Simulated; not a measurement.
# Al3Ga: sliding across a plane, part 2 of 2

This session takes Al3Ga and sets out to slide the crystal rigidly across a (1 1 0) plane.

DFT PBEsol, scalar-relativistic, plane waves, PAW. Earlier steps stand in the parts before.

## Step 5: f = 0.400

File input.yaml:

```yaml
crystal:
  lattice:
    - [0.0, 0.0, -4.0318830042]
    - [-4.0318830042, 4.0318830042, 0.0]
    - [8.0637660085, 8.0637660085, -1.6127532017]
  atoms:
    - { symbol: Al, position: [-0.075, 0.0, 0.1875] }
    - { symbol: Al, position: [-0.175, 0.5, 0.4375] }
    - { symbol: Al, position: [-0.275, 0.0, 0.6875] }
    - { symbol: Al, position: [-0.375, 0.5, 0.9375] }
    - { symbol: Al, position: [0.375, 0.75, 0.3125] }
    - { symbol: Al, position: [0.275, 0.25, 0.5625] }
    - { symbol: Al, position: [0.175, 0.75, 0.8125] }
    - { symbol: Al, position: [0.475, 0.25, 0.0625] }
    - { symbol: Al, position: [0.475, 0.75, 0.0625] }
    - { symbol: Al, position: [0.375, 0.25, 0.3125] }
    - { symbol: Al, position: [0.275, 0.75, 0.5625] }
    - { symbol: Al, position: [0.175, 0.25, 0.8125] }
    - { symbol: Ga, position: [0.625, 1.0, 0.9375] }
    - { symbol: Ga, position: [0.925, 0.5, 0.1875] }
    - { symbol: Ga, position: [0.825, 0.0, 0.4375] }
    - { symbol: Ga, position: [0.725, 0.5, 0.6875] }
basis:
  ecutwfc: 420
kpoints:
  mp_grid: { grid: [12, 8, 4] }
hamiltonian:
  xc: pbesol
scf:
  occupations: { method: gaussian, width: 0.15 }
output:
  forces: true
  stress: true
  eigenvalues: true
```

Command:

```bash
> dft run input.yaml --threads 2 --pin off --max-ram 5120MiB --backend cpu --events-out ev --progress --plain --runs-dir out
```

The log of the run:

```text
Warning: RAYON_NUM_THREADS=2 ignored (pool sized by the plan → 2); use --threads N
Engine: dft, x86_64-unknown-linux-gnu
Pseudopotentials: kind: paw
Pseudopotential: Al, paw, valence charge 3, recommended cutoff 420 eV (normal), Al.paw
Pseudopotential: Ga, paw, valence charge 13, recommended cutoff 420 eV (normal), Ga.paw
Functional definition: PBEsol
  exchange = pbesol_x
  correlation = pbesol_c
Crystal: 16 atoms, lattice volume = 262.170 Å³
Basis set: ecut = 420 eV, 5143 PW (Γ), exchange–correlation on 54×80×160 points (8 copies of the dense FFT grid, shifted against one another)
Bands: 60, of which v1, the nominal top of the filled ones, is band 44 counted from 1 (43 counted from 0)
Symmetry: 2 space group operations
Space group: Pm (ITA 6), of the structure as read, at distance tolerance 6.4e-5 Å
k-points: 130 of 384 (time reversal used)
Non-local potential: Al, projectors of the file, l = 0: 2, l = 1: 2, l = 2: 1
Non-local potential: Ga, projectors of the file, l = 0: 2, l = 1: 2, l = 2: 3, l = 3: 1
PAW form: soft (Blöchl's): semilocal exchange-correlation on the pseudo side does not see the compensation charge
PAW frozen core: Al, regenerated for the run's functional, and the local potential with it (the file was generated under x = pbe(κ = 0.804, μ = 0.2195149727645171), c = pbe(β = 0.06672455060314922))
PAW frozen core: Ga, regenerated for the run's functional, and the local potential with it (the file was generated under x = pbe(κ = 0.804, μ = 0.2195149727645171), c = pbe(β = 0.06672455060314922))
PAW one-centre angular grid: Al, 110 points (default); XC on 64 Gauss nodes
PAW one-centre angular grid: Ga, 590 points (default); XC on 64 Gauss nodes
Initial density: superposition of atomic densities (neutral atoms: chi_scale 0, normalization atom), corrected by the library's trained network
Initial wavefunctions: pseudopotential atomic-orbital guess
Functional: x = pbesol(κ = 0.804, μ = 0.12345679012345678), c = pbesol(β = 0.046)
SCF iter   1: F=—  HF=-21261.241524 eV  |F-HF|=—  |Δ(HF+E_count)|=         —  Δρ=2.21e-3  dr2=3.96e-2  ethr=1.77e-3  ⟨swp⟩=7.0  Hψ=33507  notcnv=0  defer=9
preconditioner: auto → Kerker (q_TF=auto, 2.274 Å⁻¹)  [metal: Δε(μ)=0.008 eV  Ē_g=11.759 eV  σ=0.150 eV  W_gap=0.03  n_scr=56 (ndim 8)  ℏωp=21.5 eV  f_vac=0.000  D(μ)=6.25/eV (n_scr^D=42)]
SCF iter   2: F=—  HF=-21261.237979 eV  |F-HF|=—  |Δ(HF+E_count)|=   3.55e-3  Δρ=1.22e-3  dr2=1.72e-2  ethr=4.50e-5  ⟨swp⟩=1.5  Hψ=9247  notcnv=0  defer=9
SCF iter   3: F=—  HF=-21261.236590 eV  |F-HF|=—  |Δ(HF+E_count)|=   1.39e-3  Δρ=6.45e-4  dr2=1.09e-3  ethr=1.95e-5  ⟨swp⟩=2.0  Hψ=12604  notcnv=0  defer=9
SCF iter   4: F=—  HF=-21261.235700 eV  |F-HF|=—  |Δ(HF+E_count)|=   8.90e-4  Δρ=1.75e-4  dr2=8.39e-5  ethr=1.23e-6  ⟨swp⟩=2.0  Hψ=12563  notcnv=0  defer=9
SCF iter   5: F=—  HF=-21261.235656 eV  |F-HF|=—  |Δ(HF+E_count)|=   4.45e-5  Δρ=6.64e-5  dr2=2.72e-5  ethr=9.53e-8  ⟨swp⟩=2.0  Hψ=8042  notcnv=0  defer=9
SCF iter   6: F=—  HF=-21261.235651 eV  |F-HF|=—  |Δ(HF+E_count)|=   4.83e-6  Δρ=2.22e-5  dr2=4.02e-6  ethr=3.09e-8  ⟨swp⟩=2.2  Hψ=10478  notcnv=0  defer=9
SCF iter   7: F=—  HF=-21261.235651 eV  |F-HF|=—  |Δ(HF+E_count)|=   7.93e-8  Δρ=1.68e-5  dr2=8.85e-7  ethr=4.57e-9  ⟨swp⟩=2.1  Hψ=11970  notcnv=0  defer=9
SCF iter   8: F=—  HF=-21261.235650 eV  |F-HF|=—  |Δ(HF+E_count)|=   6.00e-7  Δρ=3.07e-6  dr2=1.27e-7  ethr=1.01e-9  ⟨swp⟩=2.5  Hψ=12557  notcnv=0  defer=9
SCF iter   9: F=-21261.235650 eV  HF=-21261.235650 eV  |F-HF|=3.81e-9  |Δ(HF+E_count)|=   8.05e-9  Δρ=5.79e-7  dr2=4.27e-9  ethr=1.14e-10  ⟨swp⟩=9.7  Hψ=28686  notcnv=0
SCF 1 converged in 9 iterations: F = -21261.235650 eV  dr2 = 4.27e-9
SCF converged after 9 iterations
Free energy (F): -21261.235650 eV
Harris-Foulkes:  -21261.235650 eV  (|F-HF|=3.81e-9)
Internal energy: -21261.165148 eV  (E = F + TS)
E sigma→0 (E₀):  -21261.200399 eV
Entropy (-TS):   -0.070502 eV (-4.406 meV/atom)
Fermi energy:    8.858588 eV
--- Per-component energies (eV) ---
  E_band       = -46.170530
  E_kinetic    = 749.945071
  E_local      = -9078.672057  (includes V_loc(G=0)·N_el)
  E_nonlocal   = 1824.835075
  E_hartree    = 4358.630292
  E_xc         = -755.619593
  E_vxc        = -592.695690  (∫ρ·V_xc dr)
  E_paw        = -13243.030656  (= ΣΔE_a)
  E_vpaw       = -1666.841720  (= ΣTr[D̂ρ^β])
  E_aug_tail   = -0.000488  (compensation charges beyond the density's cutoff)
  E_ewald      = -5120.934372
  E_core_change = 3.681580  (= ΣΔE_core)
  E_smearing   = -0.070502  (= −TS)
  E_closure    = -0.000000  (closes the sum)
  Σ components = -21261.235650   (vs F -21261.235650, Δ=0.00e0)
--- Forces (eV/Å), atoms counted from 1 ---
  atom   1  Al    -0.04441114    -0.04441114    -0.04509568
  atom   2  Al    -0.00010608    -0.00010608     0.00498000
  atom   3  Al     0.01596193     0.01596193     0.01674452
  atom   4  Al    -6.41362308    -6.41362308    -2.68199715
  atom   5  Al     0.00350794    -0.01338590    -0.03509213
  atom   6  Al     0.00744618     0.02074527    -0.00157697
  atom   7  Al     0.14756783     0.16384807     0.02727235
  atom   8  Al     6.21809976     5.56923419     2.53011540
  atom   9  Al     5.56923419     6.21809976     2.53011540
  atom  10  Al    -0.01338590     0.00350794    -0.03509213
  atom  11  Al     0.02074527     0.00744618    -0.00157697
  atom  12  Al     0.16384807     0.14756783     0.02727235
  atom  13  Ga    -5.53023447    -5.53023447    -2.35231177
  atom  14  Ga    -0.11377453    -0.11377453    -0.01785745
  atom  15  Ga    -0.02125983    -0.02125983     0.00515703
  atom  16  Ga    -0.00962184    -0.00962184     0.02894126
  max |Σ_I F_I| component: 5.73e-6 eV/Å
--- Stress (GPa, compression-positive) ---
       13.385134       0.182748       2.891042
        0.182748      13.385134       2.891042
        2.891042       2.891042       0.630589
  P = ⅓ Tr σ = 9.1336 GPa (91.336 kbar)
--- Band table (eV; the first three rows and the last of 130) ---
  k-point 0: bands = ["-6.9046", "-6.7752", "-6.6633", "-6.6368", "-6.6266", "-6.0690", "-6.0653", "-6.0559", "-6.0545", "-6.0520", "-6.0507", "-6.0483", "-6.0417", "-6.0388", "-6.0314", "-6.0199", "-6.0081", "-6.0069", "-6.0039", "-5.9969", "-2.7502", "-1.7074", "-1.5168", "1.0835", "1.9654", "1.9945", "2.2354", "2.6679", "2.8747", "3.0276", "3.2459", "5.5768", "5.6192", "6.0812", "6.1896", "6.3386", "6.6613", "7.5105", "7.6079", "7.7332", "8.1077", "8.3109", "8.3457", "9.6405", "10.2038", "10.2631", "10.3445", "10.7758", "10.7993", "10.8695", "11.3044", "11.6692", "11.7601", "11.8728", "12.2921", "12.4305", "12.4519", "12.5150", "12.5334", "12.5561"]
  k-point 1: bands = ["-6.9046", "-6.7752", "-6.6633", "-6.6368", "-6.6266", "-6.0689", "-6.0653", "-6.0559", "-6.0545", "-6.0520", "-6.0508", "-6.0483", "-6.0417", "-6.0388", "-6.0313", "-6.0199", "-6.0081", "-6.0069", "-6.0039", "-5.9969", "-2.6842", "-2.1025", "-0.9880", "0.5887", "1.7964", "2.0604", "2.3015", "2.6504", "3.0856", "3.3700", "3.7454", "4.9334", "5.2090", "5.6564", "5.9508", "6.5079", "6.9190", "7.5355", "7.7056", "8.0045", "8.1298", "8.7222", "9.1735", "9.4325", "9.9360", "10.0924", "10.4287", "10.6614", "10.6632", "10.8729", "11.1606", "11.3232", "11.6269", "11.7544", "11.7758", "12.0706", "12.1372", "12.3048", "12.3078", "12.8973"]
  k-point 2: bands = ["-6.9046", "-6.7752", "-6.6633", "-6.6368", "-6.6266", "-6.0689", "-6.0653", "-6.0560", "-6.0545", "-6.0520", "-6.0508", "-6.0484", "-6.0417", "-6.0388", "-6.0311", "-6.0199", "-6.0081", "-6.0069", "-6.0039", "-5.9970", "-2.5445", "-2.3785", "-0.3732", "-0.0990", "1.8792", "2.0566", "2.1936", "2.3833", "3.9424", "4.1093", "4.2474", "4.3102", "4.5517", "4.6141", "5.8866", "6.8883", "7.0322", "7.1993", "8.0018", "8.4422", "8.5899", "8.9853", "9.0362", "9.4495", "9.8496", "10.0692", "10.3498", "10.6001", "10.6843", "10.8375", "11.0705", "11.1838", "11.4953", "11.4983", "11.5987", "11.7405", "11.8277", "12.3758", "12.5595", "12.6252"]
  k-point 129: bands = ["-6.9052", "-6.7707", "-6.6564", "-6.6382", "-6.6352", "-6.0740", "-6.0734", "-6.0580", "-6.0575", "-6.0561", "-6.0479", "-6.0466", "-6.0406", "-6.0262", "-6.0257", "-6.0239", "-6.0193", "-6.0076", "-5.9975", "-5.9789", "-0.3562", "0.2705", "0.7717", "0.8352", "1.3291", "1.3437", "1.4376", "1.8837", "2.4645", "2.6094", "2.9858", "3.0799", "3.9160", "3.9412", "4.4746", "4.5435", "6.4910", "6.4922", "6.9357", "6.9871", "8.3921", "8.6565", "8.6974", "8.7255", "9.1959", "9.5952", "9.9300", "9.9575", "10.0891", "10.0921", "10.5929", "10.6841", "11.4906", "11.5023", "11.9734", "12.0509", "12.6869", "12.7333", "12.8283", "12.9074"]
```

It took 2.4 min on 2 threads of AMD EPYC 7R43 (Zen 3), shared host; peak memory 1.5 GiB.

## Step 6: Point f = 0.100

File input.yaml:

```yaml
crystal:
  lattice:
    - [0.0, 0.0, -4.0318830042]
    - [-4.0318830042, 4.0318830042, 0.0]
    - [8.0637660085, 8.0637660085, -0.4031883004]
  atoms:
    - { symbol: Al, position: [-0.01875, 0.0, 0.1875] }
    - { symbol: Al, position: [-0.04375, 0.5, 0.4375] }
    - { symbol: Al, position: [-0.06875, 0.0, 0.6875] }
    - { symbol: Al, position: [-0.09375, 0.5, 0.9375] }
    - { symbol: Al, position: [0.46875, 0.75, 0.3125] }
    - { symbol: Al, position: [0.44375, 0.25, 0.5625] }
    - { symbol: Al, position: [0.41875, 0.75, 0.8125] }
    - { symbol: Al, position: [0.49375, 0.25, 0.0625] }
    - { symbol: Al, position: [0.49375, 0.75, 0.0625] }
    - { symbol: Al, position: [0.46875, 0.25, 0.3125] }
    - { symbol: Al, position: [0.44375, 0.75, 0.5625] }
    - { symbol: Al, position: [0.41875, 0.25, 0.8125] }
    - { symbol: Ga, position: [0.90625, 1.0, 0.9375] }
    - { symbol: Ga, position: [0.98125, 0.5, 0.1875] }
    - { symbol: Ga, position: [0.95625, 0.0, 0.4375] }
    - { symbol: Ga, position: [0.93125, 0.5, 0.6875] }
basis:
  ecutwfc: 420
kpoints:
  mp_grid: { grid: [12, 8, 4] }
hamiltonian:
  xc: pbesol
scf:
  occupations: { method: gaussian, width: 0.15 }
output:
  forces: true
  stress: true
  eigenvalues: true
```

Command:

```bash
> dft run input.yaml --threads 2 --pin off --max-ram 5120MiB --backend cpu --events-out ev --progress --plain --runs-dir out
```

The log of the run:

```text
Warning: RAYON_NUM_THREADS=2 ignored (pool sized by the plan → 2); use --threads N
[... 7 set-up lines as earlier in the session ...]
Crystal: 16 atoms, lattice volume = 262.170 Å³
Basis set: ecut = 420 eV, 5135 PW (Γ), exchange–correlation on 54×80×160 points (8 copies of the dense FFT grid, shifted against one another)
Bands: 60, of which v1, the nominal top of the filled ones, is band 44 counted from 1 (43 counted from 0)
[... 2 set-up lines as earlier in the session ...]
k-points: 130 of 384 (time reversal used)
[... 10 set-up lines as earlier in the session ...]
SCF iter   1: F=—  HF=-21266.821739 eV  |F-HF|=—  |Δ(HF+E_count)|=         —  Δρ=1.38e-3  dr2=8.46e-3  ethr=1.77e-3  ⟨swp⟩=6.7  Hψ=32474  notcnv=0  defer=15
preconditioner: auto → Kerker (q_TF=auto, 2.274 Å⁻¹)  [metal: Δε(μ)=0.006 eV  Ē_g=11.675 eV  σ=0.150 eV  W_gap=0.02  n_scr=60 (ndim 8)  ℏωp=21.5 eV  f_vac=0.000  D(μ)=6.36/eV (n_scr^D=42)]
SCF iter   2: F=—  HF=-21266.815097 eV  |F-HF|=—  |Δ(HF+E_count)|=   6.64e-3  Δρ=1.03e-3  dr2=2.25e-3  ethr=9.62e-6  ⟨swp⟩=2.3  Hψ=13875  notcnv=0  defer=15
SCF iter   3: F=—  HF=-21266.814416 eV  |F-HF|=—  |Δ(HF+E_count)|=   6.81e-4  Δρ=4.14e-4  dr2=8.31e-4  ethr=2.56e-6  ⟨swp⟩=2.0  Hψ=9456  notcnv=0  defer=15
SCF iter   4: F=—  HF=-21266.814203 eV  |F-HF|=—  |Δ(HF+E_count)|=   2.13e-4  Δρ=1.65e-4  dr2=7.82e-5  ethr=9.45e-7  ⟨swp⟩=2.1  Hψ=9890  notcnv=0  defer=15
SCF iter   5: F=—  HF=-21266.814287 eV  |F-HF|=—  |Δ(HF+E_count)|=   8.40e-5  Δρ=4.21e-5  dr2=3.04e-6  ethr=8.88e-8  ⟨swp⟩=2.0  Hψ=12597  notcnv=0  defer=15
SCF iter   6: F=—  HF=-21266.814286 eV  |F-HF|=—  |Δ(HF+E_count)|=   7.45e-7  Δρ=1.20e-5  dr2=2.45e-7  ethr=3.45e-9  ⟨swp⟩=2.1  Hψ=12337  notcnv=0  defer=15
SCF iter   7: F=-21266.814286 eV  HF=-21266.814286 eV  |F-HF|=3.98e-8  |Δ(HF+E_count)|=   2.40e-7  Δρ=5.28e-6  dr2=4.61e-8  ethr=1.14e-10  ⟨swp⟩=10.2  Hψ=35235  notcnv=0
SCF 1 converged in 7 iterations: F = -21266.814286 eV  dr2 = 4.61e-8
SCF converged after 7 iterations
Free energy (F): -21266.814286 eV
Harris-Foulkes:  -21266.814286 eV  (|F-HF|=3.98e-8)
Internal energy: -21266.742862 eV  (E = F + TS)
E sigma→0 (E₀):  -21266.778574 eV
Entropy (-TS):   -0.071424 eV (-4.464 meV/atom)
Fermi energy:    8.925406 eV
--- Per-component energies (eV) ---
  E_band       = -32.439520
  E_kinetic    = 740.005262
  E_local      = -9005.239151  (includes V_loc(G=0)·N_el)
  E_nonlocal   = 1821.702150
  E_hartree    = 4335.461594
  E_xc         = -751.369797
  E_vxc        = -587.691560  (∫ρ·V_xc dr)
  E_paw        = -13244.875803  (= ΣΔE_a)
  E_vpaw       = -1672.129675  (= ΣTr[D̂ρ^β])
  E_aug_tail   = -0.000490  (compensation charges beyond the density's cutoff)
  E_ewald      = -5166.108207
  E_core_change = 3.681580  (= ΣΔE_core)
  E_smearing   = -0.071424  (= −TS)
  E_closure    = 0.000000  (closes the sum)
  Σ components = -21266.814286   (vs F -21266.814286, Δ=0.00e0)
--- Forces (eV/Å), atoms counted from 1 ---
  atom   1  Al    -0.02300851    -0.02300851    -0.10535149
  atom   2  Al     0.00168633     0.00168633     0.00039238
  atom   3  Al    -0.00170929    -0.00170929     0.00268394
  atom   4  Al    -0.37020630    -0.37020630    -1.03404126
  atom   5  Al     0.00213319     0.00559495    -0.01431853
  atom   6  Al    -0.00532621    -0.00440851     0.00075824
  atom   7  Al     0.02179562     0.03147902     0.08821558
  atom   8  Al     0.36216707     0.29828349     0.96300640
  atom   9  Al     0.29828349     0.36216707     0.96300640
  atom  10  Al     0.00559495     0.00213319    -0.01431853
  atom  11  Al    -0.00440851    -0.00532621     0.00075824
  atom  12  Al     0.03147902     0.02179562     0.08821558
  atom  13  Ga    -0.30315190    -0.30315190    -0.87187445
  atom  14  Ga    -0.01892287    -0.01892287    -0.08800392
  atom  15  Ga     0.00584629     0.00584629     0.00579627
  atom  16  Ga    -0.00225447    -0.00225447     0.01507355
  max |Σ_I F_I| component: 2.09e-6 eV/Å
--- Stress (GPa, compression-positive) ---
        0.415341       0.025926       0.978138
        0.025926       0.415341       0.978138
        0.978138       0.978138       1.179572
  P = ⅓ Tr σ = 0.6701 GPa (6.701 kbar)
--- Band table (eV; the first three rows and the last of 130) ---
  k-point 0: bands = ["-6.0493", "-6.0414", "-6.0375", "-6.0283", "-6.0154", "-6.0047", "-5.9993", "-5.9965", "-5.9925", "-5.9907", "-5.9871", "-5.9864", "-5.9862", "-5.9848", "-5.9837", "-5.9808", "-5.9792", "-5.9777", "-5.9771", "-5.9571", "-2.6135", "-1.4867", "-1.4637", "1.3189", "2.1334", "2.1406", "2.3379", "2.9122", "2.9368", "3.2679", "3.2920", "5.8642", "5.8661", "5.9205", "6.3005", "6.9054", "6.9437", "7.5788", "7.6818", "7.6821", "7.7200", "8.3018", "8.3228", "9.9076", "10.1177", "10.4674", "10.6304", "10.9926", "11.1263", "11.3603", "11.3777", "11.5881", "11.6915", "11.7425", "11.9099", "11.9450", "12.0189", "12.2253", "12.2370", "12.4844"]
  k-point 1: bands = ["-6.0493", "-6.0413", "-6.0373", "-6.0282", "-6.0150", "-6.0062", "-5.9995", "-5.9954", "-5.9937", "-5.9921", "-5.9872", "-5.9865", "-5.9863", "-5.9842", "-5.9836", "-5.9809", "-5.9782", "-5.9772", "-5.9755", "-5.9583", "-2.5423", "-1.9721", "-0.8409", "0.7702", "1.9528", "2.2129", "2.4522", "2.7866", "3.2657", "3.5327", "3.9007", "5.1207", "5.4032", "5.8541", "6.0904", "6.5705", "6.9321", "7.5495", "7.8169", "8.0345", "8.2682", "8.9232", "9.1404", "9.3559", "10.0661", "10.3514", "10.5830", "10.6089", "10.7505", "10.8156", "11.2018", "11.3688", "11.5423", "11.6394", "11.8333", "12.0442", "12.0959", "12.2903", "12.8248", "12.8899"]
  k-point 2: bands = ["-6.0492", "-6.0412", "-6.0371", "-6.0282", "-6.0146", "-6.0075", "-5.9997", "-5.9958", "-5.9946", "-5.9916", "-5.9873", "-5.9866", "-5.9863", "-5.9840", "-5.9834", "-5.9809", "-5.9782", "-5.9773", "-5.9725", "-5.9598", "-2.3392", "-2.3173", "-0.0961", "-0.0607", "2.1101", "2.1313", "2.4179", "2.4407", "4.2519", "4.2895", "4.4989", "4.5795", "4.6115", "4.6487", "6.1485", "6.2911", "7.3545", "7.3818", "8.3095", "8.3747", "8.9547", "9.0456", "9.3713", "9.4444", "9.6836", "9.7451", "10.2923", "10.4425", "10.8354", "10.9461", "11.0239", "11.0357", "11.6592", "11.7378", "11.8035", "11.8397", "12.5415", "12.5845", "12.6076", "12.6944"]
  k-point 129: bands = ["-6.0607", "-6.0510", "-6.0294", "-6.0170", "-6.0107", "-6.0096", "-6.0072", "-6.0008", "-5.9998", "-5.9925", "-5.9913", "-5.9912", "-5.9874", "-5.9858", "-5.9820", "-5.9804", "-5.9740", "-5.9609", "-5.9562", "-5.9548", "0.5966", "0.7462", "0.8207", "0.8229", "1.3939", "1.3948", "1.4157", "1.5400", "3.0601", "3.1157", "3.2077", "3.2212", "3.6790", "3.6853", "3.8135", "3.8515", "7.4086", "7.4235", "7.5451", "7.5459", "8.1063", "8.1130", "8.2390", "8.2452", "9.7217", "9.7470", "9.9896", "9.9910", "10.1162", "10.1171", "10.3063", "10.3179", "12.0531", "12.0613", "12.2213", "12.2253", "12.5066", "12.5119", "12.6898", "12.6998"]
```

Wall time 2.2 min (2 threads of AMD EPYC 7R43 (Zen 3), shared host); peak memory 1.5 GiB.

## Step 7: The scan collected

All points in order; energies are free energies above the reference cell:

```tsv
f	γ (mJ/m²)	shear traction (GPa)
0.000	0	0.0
0.100	240	12.2
0.200	1032	27.9
0.400	4128	34.5
```

Not run, since symmetry makes them alike: 0.600 repeats 0.400, 0.800 repeats 0.200. Energy, pressure and gap are the same there.

## Step 8: Results

The summary covers parts 1 to 2.

```
                      quantity                    value
  highest fault energy sampled  4128 mJ/m² at f = 0.400
largest shear traction sampled                 34.5 GPa
```

**Reading.** Of the points run, the one at f = 0.400 is highest, 4128 mJ/m². The values are for rigid blocks: relaxation normal to the plane would bring them down.
